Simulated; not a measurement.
# C₄H₁₂GeS₄: a spread of methods and bases

Aim: run C₄H₁₂GeS₄ under a spread of inputs, and see what each costs and gives.

Program: an electronic-structure code, Gaussian basis. Level of theory: the settings change from run to run. These are calculated values, not measurements.

### Step 1. The geometry

The geometry comes from an earlier relaxation with PBE0-D4 in a triple-zeta def2 set; it is a stationary point, not always the lowest conformer.

SMILES `C[S][Ge]([S]C)([S]C)[S]C`, 21 atoms, charge 0, spin multiplicity 1.

Atoms are counted from 1 here; the program's logs count them from 0.

Bond lengths: C1–S2 1.815 Å, C1–H10 1.090 Å, C1–H11 1.090 Å, C1–H12 1.090 Å, S2–Ge3 2.213 Å, Ge3–S4 2.213 Å, Ge3–S6 2.213 Å, Ge3–S8 2.213 Å, S4–C5 1.815 Å, C5–H13 1.090 Å, C5–H14 1.090 Å, C5–H15 1.090 Å, S6–C7 1.815 Å, C7–H16 1.090 Å, C7–H17 1.090 Å, C7–H18 1.090 Å, S8–C9 1.815 Å, C9–H19 1.090 Å and more. Angles: S2–C1–H10 106.4°, S2–C1–H11 110.9°, S2–C1–H12 110.9°, H10–C1–H11 109.4°, H10–C1–H12 109.4°, H11–C1–H12 109.7°, C1–S2–Ge3 98.2°, S2–Ge3–S4 112.3°, S2–Ge3–S6 104.0°, S2–Ge3–S8 112.3°, S4–Ge3–S6 112.3°, S4–Ge3–S8 104.0°, S6–Ge3–S8 112.3°, Ge3–S4–C5 98.2°, S4–C5–H13 106.4°, S4–C5–H14 110.9°, S4–C5–H15 110.9°, H13–C5–H14 109.4° and more.

Geometry (Å):

```csv
atom,x (Å),y (Å),z (Å)
C1,2.51595,-0.23850,-1.70430
S2,1.51724,1.15618,-1.11171
Ge3,-0.00594,0.00048,0.00217
S4,-1.07389,-1.44323,-1.29074
C5,-1.73096,-0.26471,-2.50442
S6,-1.35689,1.54774,0.82524
C7,-2.51451,0.44693,1.68652
S8,0.88970,-1.25870,1.58609
C9,1.70587,0.05829,2.53111
H10,3.33032,0.19091,-2.28749
H11,2.92744,-0.80421,-0.86892
H12,1.92440,-0.89801,-2.33859
H13,-2.29842,-0.85041,-3.22737
H14,-2.39083,0.45833,-2.02588
H15,-0.92280,0.25764,-3.01553
H16,-3.25998,1.08894,2.15535
H17,-2.00161,-0.13277,2.45339
H18,-3.00577,-0.22611,0.98446
H19,0.97684,0.77543,2.90721
H20,2.44616,0.57345,1.91974
H21,2.20328,-0.42709,3.37058
```

### Step 2. wB97/6-31G

Set apart from the defaults: charge +1, multiplicity 2, restricted open-shell orbitals.

Contents of in.yaml:

```yaml
crystal:
  periodic: [false, false, false]
  atoms:
    - {symbol: C, position_ang: [2.515949, -0.238495, -1.704299]}
    - {symbol: S, position_ang: [1.517242, 1.156177, -1.111709]}
    - {symbol: Ge, position_ang: [-0.005941, 0.000483, 0.002175]}
    - {symbol: S, position_ang: [-1.073892, -1.443230, -1.290739]}
    - {symbol: C, position_ang: [-1.730964, -0.264708, -2.504425]}
    - {symbol: S, position_ang: [-1.356889, 1.547742, 0.825236]}
    - {symbol: C, position_ang: [-2.514515, 0.446932, 1.686522]}
    - {symbol: S, position_ang: [0.889696, -1.258701, 1.586087]}
    - {symbol: C, position_ang: [1.705872, 0.058290, 2.531114]}
    - {symbol: H, position_ang: [3.330316, 0.190913, -2.287494]}
    - {symbol: H, position_ang: [2.927436, -0.804206, -0.868919]}
    - {symbol: H, position_ang: [1.924403, -0.898009, -2.338588]}
    - {symbol: H, position_ang: [-2.298418, -0.850408, -3.227372]}
    - {symbol: H, position_ang: [-2.390826, 0.458329, -2.025875]}
    - {symbol: H, position_ang: [-0.922798, 0.257635, -3.015534]}
    - {symbol: H, position_ang: [-3.259982, 1.088944, 2.155350]}
    - {symbol: H, position_ang: [-2.001605, -0.132768, 2.453388]}
    - {symbol: H, position_ang: [-3.005766, -0.226105, 0.984456]}
    - {symbol: H, position_ang: [0.976842, 0.775425, 2.907212]}
    - {symbol: H, position_ang: [2.446162, 0.573449, 1.919738]}
    - {symbol: H, position_ang: [2.203277, -0.427089, 3.370577]}
basis:
  gaussian: {orbitals: 6-31G}
total_charge: 1
magnetization: {spin_polarized: false, initial_magnetization: 1}
hamiltonian: {xc: {name: wB97}}
```

Run with:

```bash
$ dft run in.yaml --threads 4 --pin off --events-out ev --progress --plain --max-ram 46080MiB --backend cpu
```

Output:

```text
Functional definition: wB97
  name "wB97"
  cite "Chai & Head-Gordon, J. Chem. Phys. 128, 084106 (2008) doi:10.1063/1.2834918"
  cite "Becke, J. Chem. Phys. 107, 8554 (1997) doi:10.1063/1.475007"
  parameter omega = 0.4/bohr
  parameter cx1 = 1.13116
  parameter cx2 = -2.74915
  parameter cx3 = 12.0900
  parameter cx4 = -5.71642
  parameter css1 = -2.55352
  parameter css2 = 11.8926
  parameter css3 = -26.9452
  parameter css4 = 17.0927
  parameter cos1 = 3.99051
  parameter cos2 = -17.0066
  parameter cos3 = 1.07292
  parameter cos4 = 8.88211
  # The coefficients of nought are those of the uniform gas.
  exchange = spin_sum(e_x_unif_sr(omega)*poly(b97_u_x, 1, cx1, cx2, cx3, cx4)) + exact_x_lr(omega)
  correlation = spin_sum(e_c_pw_same_spin*poly(b97_u_same, 1, css1, css2, css3, css4))
      + integral(e_c_pw_opposite_spin*poly(b97_u_opposite, 1, cos1, cos2, cos3, cos4))
2262 factors; their error is unknown
742 factors; integrals over basis functions are off by at most 1.2e-5 eV
mean field evaluation 1: about -104180.7830 eV, gradient 3.3e1 eV
mean field evaluation 2: about -104182.7365 eV, gradient 2.2e1 eV
mean field evaluation 4: about -104183.7229 eV, gradient 1.2e0 eV
mean field evaluation 8: about -104183.7249 eV, gradient 2.7e-1 eV
mean field evaluation 16: about -104183.8849 eV, gradient 4.2e-1 eV
mean field evaluation 32: about -104183.8489 eV, gradient 1.9e0 eV
mean field -104183.97358485 eV, -3828.6904108094 hartree, gradient 1.4e-5 eV, S^2 0.750000; 6 other end points of the search recorded, 0 dependent functions left out
reference -104183.97357327 eV, -3828.6904103841 hartree; 66, 65 occupied and 75, 76 virtual orbitals, 2262 factors
Total energy: -104183.97357327 eV, -3828.6904103841 hartree
```

Run time: 40 s. Hardware: 4 threads of AMD EPYC 7R13, shared host.

### Step 3. r2SCAN0/def2-mTZVPP

Options: atoms shaken by 0.03 Å, a point charge of 1.00 e beside it, D3(BJ) dispersion, high accuracy.

Contents of in.yaml:

```yaml
crystal:
  periodic: [false, false, false]
  atoms:
    - {symbol: C, position_ang: [2.511983, -0.194254, -1.737263]}
    - {symbol: S, position_ang: [1.548526, 1.154534, -1.159538]}
    - {symbol: Ge, position_ang: [0.005985, -0.005112, 0.016464]}
    - {symbol: S, position_ang: [-1.069590, -1.439365, -1.339551]}
    - {symbol: C, position_ang: [-1.727702, -0.212003, -2.492745]}
    - {symbol: S, position_ang: [-1.368271, 1.569028, 0.828987]}
    - {symbol: C, position_ang: [-2.544877, 0.472143, 1.668443]}
    - {symbol: S, position_ang: [0.861586, -1.293491, 1.547740]}
    - {symbol: C, position_ang: [1.721891, 0.073590, 2.495881]}
    - {symbol: H, position_ang: [3.335281, 0.209288, -2.299621]}
    - {symbol: H, position_ang: [2.943770, -0.777827, -0.885670]}
    - {symbol: H, position_ang: [1.928444, -0.927759, -2.332455]}
    - {symbol: H, position_ang: [-2.287954, -0.788129, -3.174131]}
    - {symbol: H, position_ang: [-2.356561, 0.457210, -1.960047]}
    - {symbol: H, position_ang: [-0.924668, 0.330938, -3.035330]}
    - {symbol: H, position_ang: [-3.296366, 1.103534, 2.162915]}
    - {symbol: H, position_ang: [-2.062796, -0.129246, 2.491835]}
    - {symbol: H, position_ang: [-3.019690, -0.225035, 0.939182]}
    - {symbol: H, position_ang: [1.037272, 0.772489, 2.949618]}
    - {symbol: H, position_ang: [2.418570, 0.635597, 1.915746]}
    - {symbol: H, position_ang: [2.170475, -0.394320, 3.345830]}
basis:
  gaussian: {orbitals: def2-mTZVPP, point_charges: [{charge: 1.00, position_ang: [7.888, -0.506, 0.936]}]}
hamiltonian: {xc: {name: r2SCAN0}, dispersion: d3bj}
accuracy: high
output: {forces: true}
```

Run with:

```bash
$ dft run in.yaml --threads 4 --pin off --events-out ev --progress --plain --max-ram 46080MiB --backend cuda --devices 0, --max-vram 37GiB
```

Output:

```text
Warning: the engine holds no damping parameters fitted to this dispersion correction and functional, so the run takes those fitted to r2scan0 beside the three-body term, which d3bj leaves out (hamiltonian.dispersion, under Limitations)
Functional definition: r2SCAN0
  name "r2SCAN0"
  cite "Bursch, Neugebauer, Ehlert & Grimme, J. Chem. Phys. 156, 134105 (2022) doi:10.1063/5.0086040"
  cite "Furness, Kaplan, Ning, Perdew & Sun, J. Phys. Chem. Lett. 11, 8208 (2020) doi:10.1021/acs.jpclett.0c02405"
  cite "Furness, Kaplan, Ning, Perdew & Sun, J. Phys. Chem. Lett. 11, 9248 (2020) doi:10.1021/acs.jpclett.0c03077"
  parent r2scan
  parameter a = 0.25
  parameter k0 = 0.174
  parameter k1 = 0.065
  parameter a1 = 4.9479
  exchange = (1 - a)*r2scan_x(k0 = k0, k1 = k1, a1 = a1) + a*exact_x
  correlation = r2scan_c
6070 factors; integrals over basis functions are off by at most 1.5e-7 eV
mean field evaluation 1: about -104191.8346 eV, gradient 6.5e1 eV
mean field evaluation 2: about -104188.6835 eV, gradient 7.2e1 eV
mean field evaluation 4: about -104201.0635 eV, gradient 3.1e0 eV
mean field evaluation 8: about -104201.6062 eV, gradient 2.2e-1 eV
mean field evaluation 16: about -104201.6065 eV, gradient 2.1e-4 eV
mean field -104201.60653097 eV, -3829.3384096275 hartree, gradient 3.2e-8 eV, S^2 0.000000; 0 other end points of the search recorded, 0 dependent functions left out
the calculation of the forces begins
reference -104201.60653182 eV, -3829.3384096586 hartree; 66, 66 occupied and 214, 214 virtual orbitals, 6070 factors
Total energy: -104201.91725227 eV, -3829.3498284248 hartree
Atom 0 at     2.511983    -0.194254    -1.737263 Å, force     0.547564    -2.377525     0.435672 eV/Å
Atom 1 at     1.548526     1.154534    -1.159538 Å, force    -1.101412     0.882028     0.786935 eV/Å
Atom 2 at     0.005985    -0.005112     0.016464 Å, force    -0.652790     0.373729    -0.883727 eV/Å
Atom 3 at    -1.069590    -1.439365    -1.339551 Å, force     0.631519     0.185880     0.652405 eV/Å
Atom 4 at    -1.727702    -0.212003    -2.492745 Å, force     1.439456     0.388195    -0.199099 eV/Å
Atom 5 at    -1.368271     1.569028     0.828987 Å, force     0.465464    -0.236569    -0.160802 eV/Å
Atom 6 at    -2.544877     0.472143     1.668443 Å, force    -0.237027    -1.210391     0.789465 eV/Å
Atom 7 at     0.861586    -1.293491     1.547740 Å, force     0.754168     0.681197     0.742581 eV/Å
Atom 8 at     1.721891     0.073590     2.495881 Å, force    -0.938750    -0.553009     0.335360 eV/Å
Atom 9 at     3.335281     0.209288    -2.299621 Å, force     0.175123     0.086046    -0.426254 eV/Å
Atom 10 at     2.943770    -0.777827    -0.885670 Å, force    -0.324200     0.490613    -0.621072 eV/Å
Atom 11 at     1.928444    -0.927759    -2.332455 Å, force     0.399386     0.660043     0.165497 eV/Å
Atom 12 at    -2.287954    -0.788129    -3.174131 Å, force    -0.742424    -0.457117    -0.908356 eV/Å
Atom 13 at    -2.356561     0.457210    -1.960047 Å, force    -0.524697     0.669603     0.252040 eV/Å
Atom 14 at    -0.924668     0.330938    -3.035330 Å, force    -0.573144    -0.381542     0.473799 eV/Å
Atom 15 at    -3.296366     1.103534     2.162915 Å, force     0.216663    -0.166609    -0.448638 eV/Å
Atom 16 at    -2.062796    -0.129246     2.491835 Å, force    -0.345948     0.632242    -1.036330 eV/Å
Atom 17 at    -3.019690    -0.225035     0.939182 Å, force     0.288774     0.641509     0.668409 eV/Å
Atom 18 at     1.037272     0.772489     2.949618 Å, force    -0.619463     0.137546    -0.300771 eV/Å
Atom 19 at     2.418570     0.635597     1.915746 Å, force     0.515287     0.040943    -0.555447 eV/Å
Atom 20 at     2.170475    -0.394320     3.345830 Å, force     0.640252    -0.486548     0.241386 eV/Å
Dipole moment:    -0.353283     0.019892     0.060042 e Å
```

Wall time 13 s (1 × H100 (card shared with other runs) with 4 threads of AMD EPYC 7R13, shared host); peak host memory 1.6 GiB.

Largest force 2.478 eV/Å, dipole 1.72 D.

### Step 4. revPBE/def2-SVPD

This run has atoms shaken by 0.15 Å.

Contents of in.yaml:

```yaml
crystal:
  periodic: [false, false, false]
  atoms:
    - {symbol: C, position_ang: [2.365262, -0.461714, -1.601802]}
    - {symbol: S, position_ang: [1.502126, 1.367804, -1.423418]}
    - {symbol: Ge, position_ang: [0.218594, 0.335475, -0.164785]}
    - {symbol: S, position_ang: [-1.050341, -1.335143, -1.313004]}
    - {symbol: C, position_ang: [-1.713060, -0.402764, -2.670058]}
    - {symbol: S, position_ang: [-1.081257, 1.585135, 0.834228]}
    - {symbol: C, position_ang: [-2.652058, 0.542695, 1.683011]}
    - {symbol: S, position_ang: [0.934471, -1.312373, 1.480801]}
    - {symbol: C, position_ang: [1.517114, 0.291859, 2.704563]}
    - {symbol: H, position_ang: [3.429572, 0.212900, -2.517608]}
    - {symbol: H, position_ang: [2.816259, -0.492628, -0.796207]}
    - {symbol: H, position_ang: [1.741880, -0.778351, -2.222115]}
    - {symbol: H, position_ang: [-2.220864, -0.779539, -3.342954]}
    - {symbol: H, position_ang: [-2.417309, 0.447012, -2.117062]}
    - {symbol: H, position_ang: [-1.090977, 0.448643, -3.009683]}
    - {symbol: H, position_ang: [-3.073563, 1.309583, 2.022131]}
    - {symbol: H, position_ang: [-2.251961, -0.040462, 2.324382]}
    - {symbol: H, position_ang: [-3.128023, -0.336677, 0.967083]}
    - {symbol: H, position_ang: [0.622507, 0.811860, 2.755641]}
    - {symbol: H, position_ang: [2.445520, 0.468675, 1.952615]}
    - {symbol: H, position_ang: [2.161419, -0.414850, 3.514460]}
basis:
  gaussian: {orbitals: def2-SVPD}
hamiltonian: {xc: {name: revPBE}}
output: {forces: true}
```

Launched as before.

Output, shortened:

```text
Functional definition: revPBE
  name "revPBE"
  cite "Zhang & Yang, Phys. Rev. Lett. 80, 890 (1998) doi:10.1103/PhysRevLett.80.890"
  cite "Perdew, Burke & Ernzerhof, Phys. Rev. Lett. 77, 3865 (1996) doi:10.1103/PhysRevLett.77.3865"
[...]
2933 factors; their error is unknown
[...]
mean field -104160.44526212 eV, -3827.8257608974 hartree, gradient 4.2e-5 eV, S^2 0.000000; 0 other end points of the search recorded, 0 dependent functions left out
[...]
reference -104160.44536241 eV, -3827.8257645829 hartree; 66, 66 occupied and 256, 256 virtual orbitals, 2933 factors
Total energy: -104160.44536241 eV, -3827.8257645829 hartree
Atom 0 at     2.365262    -0.461714    -1.601802 Å, force     4.159635     9.400900    -6.348803 eV/Å
Atom 1 at     1.502126     1.367804    -1.423418 Å, force     1.989985     0.230137    -1.103463 eV/Å
[...]
Atom 11 at     1.741880    -0.778351    -2.222115 Å, force    -5.535240    -4.610054    -5.157627 eV/Å
Atom 12 at    -2.220864    -0.779539    -3.342954 Å, force    -5.207419    -4.716041    -7.174727 eV/Å
Atom 13 at    -2.417309     0.447012    -2.117062 Å, force     0.463366    -2.026654    -1.162376 eV/Å
Atom 14 at    -1.090977     0.448643    -3.009683 Å, force     0.904726    -0.772623    -0.715271 eV/Å
Atom 15 at    -3.073563     1.309583     2.022131 Å, force    -4.756623     6.723624     2.852582 eV/Å
Atom 16 at    -2.251961    -0.040462     2.324382 Å, force     3.495957    -4.035958     5.553722 eV/Å
Atom 17 at    -3.128023    -0.336677     0.967083 Å, force     0.611465     2.863209     0.958553 eV/Å
Atom 18 at     0.622507     0.811860     2.755641 Å, force    -1.670736     1.770531     0.789341 eV/Å
Atom 19 at     2.445520     0.468675     1.952615 Å, force    -2.248352     1.043752     1.705106 eV/Å
Atom 20 at     2.161419    -0.414850     3.514460 Å, force    -2.421780     2.245514    -1.170017 eV/Å
Dipole moment:     0.011978     0.277269     0.066822 e Å
```

Run time: 3.3 s. Hardware: 1 × H100 (card shared with other runs) with 4 threads of AMD EPYC 7R13, shared host.

Largest force 12.639 eV/Å, dipole 1.37 D.

### Step 5. B3LYP/def2-mTZVPP

Options: D3(BJ) with three-body dispersion, high accuracy.

Contents of in.yaml:

```yaml
crystal:
  periodic: [false, false, false]
  atoms:
    - {symbol: C, position_ang: [2.515949, -0.238495, -1.704299]}
    - {symbol: S, position_ang: [1.517242, 1.156177, -1.111709]}
    - {symbol: Ge, position_ang: [-0.005941, 0.000483, 0.002175]}
    - {symbol: S, position_ang: [-1.073892, -1.443230, -1.290739]}
    - {symbol: C, position_ang: [-1.730964, -0.264708, -2.504425]}
    - {symbol: S, position_ang: [-1.356889, 1.547742, 0.825236]}
    - {symbol: C, position_ang: [-2.514515, 0.446932, 1.686522]}
    - {symbol: S, position_ang: [0.889696, -1.258701, 1.586087]}
    - {symbol: C, position_ang: [1.705872, 0.058290, 2.531114]}
    - {symbol: H, position_ang: [3.330316, 0.190913, -2.287494]}
    - {symbol: H, position_ang: [2.927436, -0.804206, -0.868919]}
    - {symbol: H, position_ang: [1.924403, -0.898009, -2.338588]}
    - {symbol: H, position_ang: [-2.298418, -0.850408, -3.227372]}
    - {symbol: H, position_ang: [-2.390826, 0.458329, -2.025875]}
    - {symbol: H, position_ang: [-0.922798, 0.257635, -3.015534]}
    - {symbol: H, position_ang: [-3.259982, 1.088944, 2.155350]}
    - {symbol: H, position_ang: [-2.001605, -0.132768, 2.453388]}
    - {symbol: H, position_ang: [-3.005766, -0.226105, 0.984456]}
    - {symbol: H, position_ang: [0.976842, 0.775425, 2.907212]}
    - {symbol: H, position_ang: [2.446162, 0.573449, 1.919738]}
    - {symbol: H, position_ang: [2.203277, -0.427089, 3.370577]}
basis:
  gaussian: {orbitals: def2-mTZVPP}
hamiltonian: {xc: {name: B3LYP}, dispersion: d3bjatm}
accuracy: high
output: {forces: true}
```

The command is unchanged.

Output, shortened:

```text
Functional definition: B3LYP
  name "B3LYP"
  cite "Stephens, Devlin, Chabalowski & Frisch, J. Phys. Chem. 98, 11623 (1994) doi:10.1021/j100096a001"
  cite "Becke, Phys. Rev. A 38, 3098 (1988) doi:10.1103/PhysRevA.38.3098"
  cite "Lee, Yang & Parr, Phys. Rev. B 37, 785 (1988) doi:10.1103/PhysRevB.37.785"
  cite "Vosko, Wilk & Nusair, Can. J. Phys. 58, 1200 (1980) doi:10.1139/p80-159"
[...]
6065 factors; integrals over basis functions are off by at most 7.9e-8 eV
[...]
mean field -104212.04952672 eV, -3829.7221826427 hartree, gradient 5.4e-8 eV, S^2 0.000000; 0 other end points of the search recorded, 0 dependent functions left out
[...]
reference -104212.04958548 eV, -3829.7221848021 hartree; 66, 66 occupied and 214, 214 virtual orbitals, 6065 factors
Total energy: -104213.51552201 eV, -3829.7760569760 hartree
[...]
Atom 11 at     1.924403    -0.898009    -2.338588 Å, force     0.018484    -0.002798     0.008309 eV/Å
Atom 12 at    -2.298418    -0.850408    -3.227372 Å, force    -0.000861     0.029169    -0.007250 eV/Å
Atom 13 at    -2.390826     0.458329    -2.025875 Å, force     0.008065    -0.000050    -0.018781 eV/Å
Atom 14 at    -0.922798     0.257635    -3.015534 Å, force    -0.020101     0.003827     0.000223 eV/Å
Atom 15 at    -3.259982     1.088944     2.155350 Å, force    -0.005979    -0.028860     0.005823 eV/Å
Atom 16 at    -2.001605    -0.132768     2.453388 Å, force    -0.018822    -0.002094    -0.007746 eV/Å
Atom 17 at    -3.005766    -0.226105     0.984456 Å, force     0.000490    -0.000378     0.020418 eV/Å
Atom 18 at     0.976842     0.775425     2.907212 Å, force     0.020414     0.001052    -0.000640 eV/Å
Atom 19 at     2.446162     0.573449     1.919738 Å, force    -0.007834     0.005041     0.018190 eV/Å
Atom 20 at     2.203277    -0.427089     3.370577 Å, force     0.004749     0.029651     0.000771 eV/Å
Dipole moment:     0.000022     0.000000     0.000013 e Å
```

Wall time 8 s (1 × H100 (card shared with other runs) with 4 threads of AMD EPYC 7R13, shared host).

Largest force 0.598 eV/Å, dipole 0.00 D.

### Step 6. revPBE0/STO-3G

Set apart from the defaults: high accuracy, the search for lower states set to off.

Edit in.yaml of step 5 so:

```diff
@@ -25,5 +25,5 @@
 basis:
-  gaussian: {orbitals: def2-mTZVPP}
-hamiltonian: {xc: {name: B3LYP}, dispersion: d3bjatm}
+  gaussian: {orbitals: STO-3G}
+hamiltonian: {xc: {name: revPBE0}}
 accuracy: high
-output: {forces: true}
+scf: {lower_state_search: off}
```

Run with:

```bash
$ dft run in.yaml --threads 4 --pin off --events-out ev --progress --plain --max-ram 46080MiB --backend cpu
```

Output, shortened:

```text
Functional definition: revPBE0
  name "revPBE0"
  cite "Zhang & Yang, Phys. Rev. Lett. 80, 890 (1998) doi:10.1103/PhysRevLett.80.890"
  cite "Adamo & Barone, J. Chem. Phys. 110, 6158 (1999) doi:10.1063/1.478522"
  cite "Perdew, Burke & Ernzerhof, Phys. Rev. Lett. 77, 3865 (1996) doi:10.1103/PhysRevLett.77.3865"
[...]
1863 factors; integrals over basis functions are off by at most 2.7e-8 eV
[...]
mean field -103016.66210123 eV, -3785.7925050188 hartree, gradient 3.9e-8 eV, S^2 0.000000; 0 other end points of the search recorded, 0 dependent functions left out
reference -103016.66210478 eV, -3785.7925051490 hartree; 66, 66 occupied and 20, 20 virtual orbitals, 1863 factors
Total energy: -103016.66210478 eV, -3785.7925051490 hartree
Checks for a lower state left out: stability, starts, cluster_reference, orbital_swaps, neighbouring_geometries, increment
```

It took 2.6 s on 4 threads of AMD EPYC 7R13, shared host.

### Step 7. r2SCAN/cc-pVTZ

This run has density fitting with def2-universal-jkfit.

Edit in.yaml of step 6 so:

```diff
@@ -25,5 +25,4 @@
 basis:
-  gaussian: {orbitals: STO-3G}
-hamiltonian: {xc: {name: revPBE0}}
-accuracy: high
-scf: {lower_state_search: off}
+  gaussian: {orbitals: cc-pVTZ, fitting: {mean_field: def2-universal-jkfit}}
+hamiltonian: {xc: {name: r2SCAN}}
+output: {forces: true}
```

Run with:

```bash
$ dft run in.yaml --threads 4 --pin off --events-out ev --progress --plain --max-ram 46080MiB --backend cuda --devices 0, --max-vram 37GiB
```

Output, shortened:

```text
Functional definition: r2SCAN
  name "r2SCAN"
  cite "Furness, Kaplan, Ning, Perdew & Sun, J. Phys. Chem. Lett. 11, 8208 (2020) doi:10.1021/acs.jpclett.0c02405"
  cite "Furness, Kaplan, Ning, Perdew & Sun, J. Phys. Chem. Lett. 11, 9248 (2020) doi:10.1021/acs.jpclett.0c03077"
  parent r2scan
[...]
1294 factors; integrals over basis functions are off by at most 9.1e-1 eV
[...]
mean field -104205.70246604 eV, -3829.4889324648 hartree, gradient 9.4e-6 eV, S^2 0.000000; 0 other end points of the search recorded, 0 dependent functions left out
[...]
reference -104205.70248190 eV, -3829.4889330477 hartree; 66, 66 occupied and 401, 401 virtual orbitals, 1294 factors
Total energy: -104205.70248190 eV, -3829.4889330477 hartree
Atom 0 at     2.515949    -0.238495    -1.704299 Å, force     0.195186    -0.231223    -0.118471 eV/Å
[...]
Atom 11 at     1.924403    -0.898009    -2.338588 Å, force     0.017156     0.016378     0.013764 eV/Å
Atom 12 at    -2.298418    -0.850408    -3.227372 Å, force     0.017311     0.018785     0.021808 eV/Å
Atom 13 at    -2.390826     0.458329    -2.025875 Å, force     0.014376    -0.018464    -0.014281 eV/Å
Atom 14 at    -0.922798     0.257635    -3.015534 Å, force    -0.021658    -0.013527     0.010004 eV/Å
Atom 15 at    -3.259982     1.088944     2.155350 Å, force     0.022509    -0.020476    -0.014190 eV/Å
Atom 16 at    -2.001605    -0.132768     2.453388 Å, force    -0.015155     0.015159    -0.017132 eV/Å
Atom 17 at    -3.005766    -0.226105     0.984456 Å, force     0.009499     0.017397     0.018920 eV/Å
Atom 18 at     0.976842     0.775425     2.907212 Å, force     0.019614    -0.018015    -0.006531 eV/Å
Atom 19 at     2.446162     0.573449     1.919738 Å, force    -0.016450    -0.012986     0.017660 eV/Å
Atom 20 at     2.203277    -0.427089     3.370577 Å, force    -0.014941     0.015705    -0.025689 eV/Å
Dipole moment:     0.000022     0.000001     0.000013 e Å
```

Wall time 5 s (1 × H100 (card shared with other runs) with 4 threads of AMD EPYC 7R13, shared host).

Largest force 0.325 eV/Å, dipole 0.00 D.

(Part 1 of 2 ends here.)
